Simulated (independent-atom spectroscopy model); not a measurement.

What would one expect for Te4Pt3? Wanted: its thin-foil X-ray spectrum, its electron mean free paths, its fluorescence spectrum and its core-loss edges.

Program: independent-atom spectroscopy model, version 2. Model: independent atoms, textbook formulas over atomic cross sections; no chemical shifts or fine structure; level and line energies, yields and scattering factors come from tables. All values are calculated, but those marked as tabulated.

### 1 Composition and density

* formula: Te4Pt3
* density: 11.198 g/cm³ (from a deposited cell)
* molar mass: 1095.65 g/mol
* atoms per volume: 43.1 per nm³

```csv
element,atoms (%),mass (%)
Te,57.1,46.6
Pt,42.9,53.4
```

### 2 EDX spectrum in the electron microscope

Model: thin-foil X-ray emission: photons = atoms x relativistic binary-encounter-Bethe cross section (averaged denominator) with Coster-Kronig feeding x tabulated yield and branching; no absorption or detector response; main K, L (from Ca) and M (from Gd) lines over 0.5 percent, close pairs merged.

Given to the script:

```json
{
  "elements": ["Te", "Pt"],
  "counts": [4, 3],
  "density": 11.198,
  "beam_energy": 120.0,
  "range_end": 10
}
```

Units: density in g/cm³, beam_energy in keV, range_end in keV.

Result record (digits trimmed):

```text
{
  "status": "converged",
  "line_element": ["Pt", "Pt", "Te", "Te", "Te", "Te", "Te", "Te", "Te", "Te", "Te", "Pt", "Pt", "Pt", "Pt"],
  "line_name": ["Ma1+2", "Mb", "Ll", "Ln", "La1+2", "Lb1", "Lb3+4", "Lb6", "Lb2+15", "Lg1", "Lg2+3", "Ll", "La2", "La1", "Ln"],
  "line_energy [keV]": [2.0498, 2.127, 3.3354, 3.606, 3.7682, 4.0295, 4.1009, 4.1731, 4.3016, 4.5722, 4.829, 8.2662, 9.3623, 9.4427, 9.975],
  "line_intensity [% of strongest]": [100.0, 46.531, 2.8695, 0.97088, 76.075, 34.206, 13.994, 0.60293, 10.146, 4.6526, 2.9174, 2.8751, 5.9096, 52.089, 0.56559]
}
```

Spectrum (EDX), without widths or background.

```
 Pt Mα1+2 2.050       100 ################################
    Pt Mβ 2.127      46.5 ###############
    Te Lℓ 3.335      2.87 #
    Te Lη 3.606     0.971 
 Te Lα1+2 3.768      76.1 ########################
   Te Lβ1 4.029      34.2 ###########
 Te Lβ3+4 4.101      14.0 ####
   Te Lβ6 4.173     0.603 
Te Lβ2+15 4.302      10.1 ###
   Te Lγ1 4.572      4.65 #
 Te Lγ2+3 4.829      2.92 #
    Pt Lℓ 8.266      2.88 #
   Pt Lα2 9.362      5.91 ##
   Pt Lα1 9.443      52.1 #################
    Pt Lη 9.975     0.566
```
(% of the strongest)

### 3 Inelastic and elastic paths

Model: electron mean free paths: inelastic by TPP-2M with the stated gap parameter, elastic and transport from Dirac partial-wave cross sections of free atoms, attenuation length as the inelastic path times 1 - 0.738 albedo.

Given to the script:

```json
{
  "elements": ["Te", "Pt"],
  "counts": [4, 3],
  "density": 11.198,
  "electron_energy": [200.0, 300.0, 700.0, 1200.0, 1760.0, 2000.0, 4220.0, 8000.0],
  "valence_electrons": 54,
  "tpp_gap_parameter": 0.0
}
```

Units: density in g/cm³, electron_energy in eV, tpp_gap_parameter in eV.

Result record (digits trimmed):

```text
{
  "status": "converged",
  "inelastic [nm]": [0.61047, 0.75853, 1.3193, 1.9569, 2.623, 2.8979, 5.2673, 8.9332],
  "elastic [nm]": [0.40083, 0.47515, 0.72522, 0.93709, 1.1277, 1.201, 1.777, 2.5515],
  "transport [nm]": [1.5398, 1.714, 2.7054, 4.4539, 6.7339, 7.7973, 20.307, 49.686],
  "albedo": [0.2839, 0.30678, 0.3278, 0.30525, 0.28033, 0.27096, 0.20596, 0.15239],
  "attenuation_length [nm]": [0.48256, 0.5868, 1.0001, 1.5161, 2.0803, 2.3185, 4.4667, 7.9285],
  "plasmon_energy [eV]": 21.395
}
```

```csv
energy (eV),inelastic (nm),elastic (nm),transport (nm),3 × attenuation length (nm)
200.0,0.610,0.401,1.54,1.45
300.0,0.759,0.475,1.71,1.76
700.0,1.32,0.725,2.71,3.00
1200,1.96,0.937,4.45,4.55
1760,2.62,1.13,6.73,6.24
2000,2.90,1.20,7.80,6.96
4220,5.27,1.78,20.3,13.4
8000,8.93,2.55,49.7,23.8
```

### 4 Fluorescence lines

Model: primary fluorescence of a thick sample under monochromatic X-rays (Sherman equation, cascade cross sections of xraylib); no secondary enhancement or detector response; lines over 1 keV and 0.3 percent, close pairs merged; depth is the 1/e depth of the way in and out.

Given to the script:

```json
{
  "elements": ["Te", "Pt"],
  "counts": [4, 3],
  "density": 11.198,
  "photon_energy": 30.0,
  "incidence_angle": 90,
  "take_off_angle": 30
}
```

Units: density in g/cm³, photon_energy in keV, incidence_angle in degrees, take_off_angle in degrees.

Result record (digits trimmed):

```text
{
  "status": "converged",
  "line_element": ["Pt", "Pt", "Te", "Te", "Te", "Pt", "Pt", "Pt", "Pt", "Pt", "Pt", "Pt", "Pt", "Pt", "Pt", "Pt", "Pt"],
  "line_name": ["Ma1+2", "Mb", "La1+2", "Lb1", "Lb3+4", "Ll", "La2", "La1", "Ln", "Lb6", "Lb4", "Lb1", "Lb3", "Lb2+15", "Lg1", "Lg2", "Lg3"],
  "line_energy [keV]": [2.0498, 2.127, 3.7682, 4.0295, 4.1009, 8.2662, 9.3623, 9.4427, 9.975, 10.84, 10.854, 11.071, 11.235, 11.248, 12.942, 13.273, 13.361],
  "line_intensity [% of strongest]": [1.9672, 1.0316, 1.0997, 0.77202, 0.77862, 3.9788, 11.111, 100.0, 1.976, 1.876, 12.69, 94.244, 16.201, 31.369, 16.548, 3.207, 3.3179],
  "line_depth [um]": [0.32839, 0.33778, 0.51662, 0.60594, 0.63228, 2.0108, 2.732, 2.7895, 3.1859, 3.8983, 3.9102, 4.101, 4.2477, 4.2596, 3.6896, 3.9257, 3.2228]
}
```

Spectrum (XRF); heights are relative areas.

```
 Pt Mα1+2 2.050      1.97 #
    Pt Mβ 2.127      1.03 
 Te Lα1+2 3.768      1.10 
   Te Lβ1 4.029     0.772 
 Te Lβ3+4 4.101     0.779 
    Pt Lℓ 8.266      3.98 #
   Pt Lα2 9.362      11.1 ####
   Pt Lα1 9.443       100 ################################
    Pt Lη 9.975      1.98 #
   Pt Lβ6 10.84      1.88 #
   Pt Lβ4 10.85      12.7 ####
   Pt Lβ1 11.07      94.2 ##############################
   Pt Lβ3 11.24      16.2 #####
Pt Lβ2+15 11.25      31.4 ##########
   Pt Lγ1 12.94      16.5 #####
   Pt Lγ2 13.27      3.21 #
   Pt Lγ3 13.36      3.32 #
```
(% of the strongest)

### 5 Core-loss edges

Model: core-loss signal of a thin specimen = atoms x partial cross section (first Born, Dirac-Hartree-Slater continuum), each subshell from its own tabulated edge; single scattering, no white lines; K, p, d and f edges from 35 to 3200 eV, the lower partner alone where a pair is split widely.

Given to the script:

```json
{
  "elements": ["Te", "Pt"],
  "counts": [4, 3],
  "density": 11.198,
  "beam_energy": 300,
  "collection_angle": 10,
  "window": 100
}
```

Units: density in g/cm³, beam_energy in keV, collection_angle in mrad, window in eV.

Result record (digits trimmed):

```text
{
  "status": "converged",
  "edge_element": ["Te", "Pt", "Pt", "Te", "Pt", "Pt", "Te", "Te"],
  "edge_name": ["N45", "O23", "N67", "N23", "N45", "N3", "M45", "M3"],
  "edge_energy [eV]": [40.4, 51.7, 71.2, 103.3, 314.6, 519.4, 573.0, 820.8],
  "edge_cross_section [b]": [564940.0, 74369.0, 27605.0, 13251.0, 2074.8, 665.67, 8740.2, 507.42],
  "edge_signal [% of strongest]": [100.0, 9.873, 3.6647, 2.3456, 0.27545, 0.088372, 1.5471, 0.089817]
}
```

Spectrum (EELS), without widths or background.

```
Te N45 40.40       100 ################################
Pt O23 51.70      9.87 ######################
Pt N67 71.20      3.66 ##################
Te N23 103.3      2.35 ################
Pt N45 314.6     0.275 ########
 Pt N3 519.4    0.0884 ###
Te M45 573.0      1.55 ###############
 Te M3 820.8    0.0898 ###
```
(bars on a logarithmic scale, % of the strongest)

### 6 Summary of results

| quantity | value |
| --- | --- |
| strongest thin-foil line | Pt Mα1+2, 2.050 keV |
| inelastic path at 1200 eV | 1.96 nm |
| attenuation length there | 1.52 nm |
| free-electron plasmon energy | 21.4 eV |
| strongest fluorescence line | Pt Lα1, 9.443 keV |
| depth of that line | 2.79 μm |
| strongest loss edge | Te N45, 40.40 eV |

**Reading.** The strongest feature of the thin-foil spectrum is Pt Mα1+2 at 2.050 keV. With 43 % of the atoms, Pt carries 59 % of the listed signal. Three attenuation lengths at 1200 eV make 4.5 nm, the depth that gives 95 % of the signal at normal exit. Above that the inelastic path grows about as energy to the power 0.80. With the gap parameter at zero the paths are too short if the compound is an insulator. The strongest feature of the fluorescence is Pt Lα1 at 9.443 keV. With 43 % of the atoms, Pt carries 99 % of the listed signal. Pt Lβ1 follows closely at 94 %. The strongest feature of the loss spectrum is Te N45 at 40.40 eV. With 57 % of the atoms, Te carries 88 % of the listed signal. Te N45 and Pt O23 lie only 11 eV apart and may overlap. Giant resonances, which reshape such edges, are outside the model. Independent atoms give no chemical shifts, near-edge structure or detector effects.
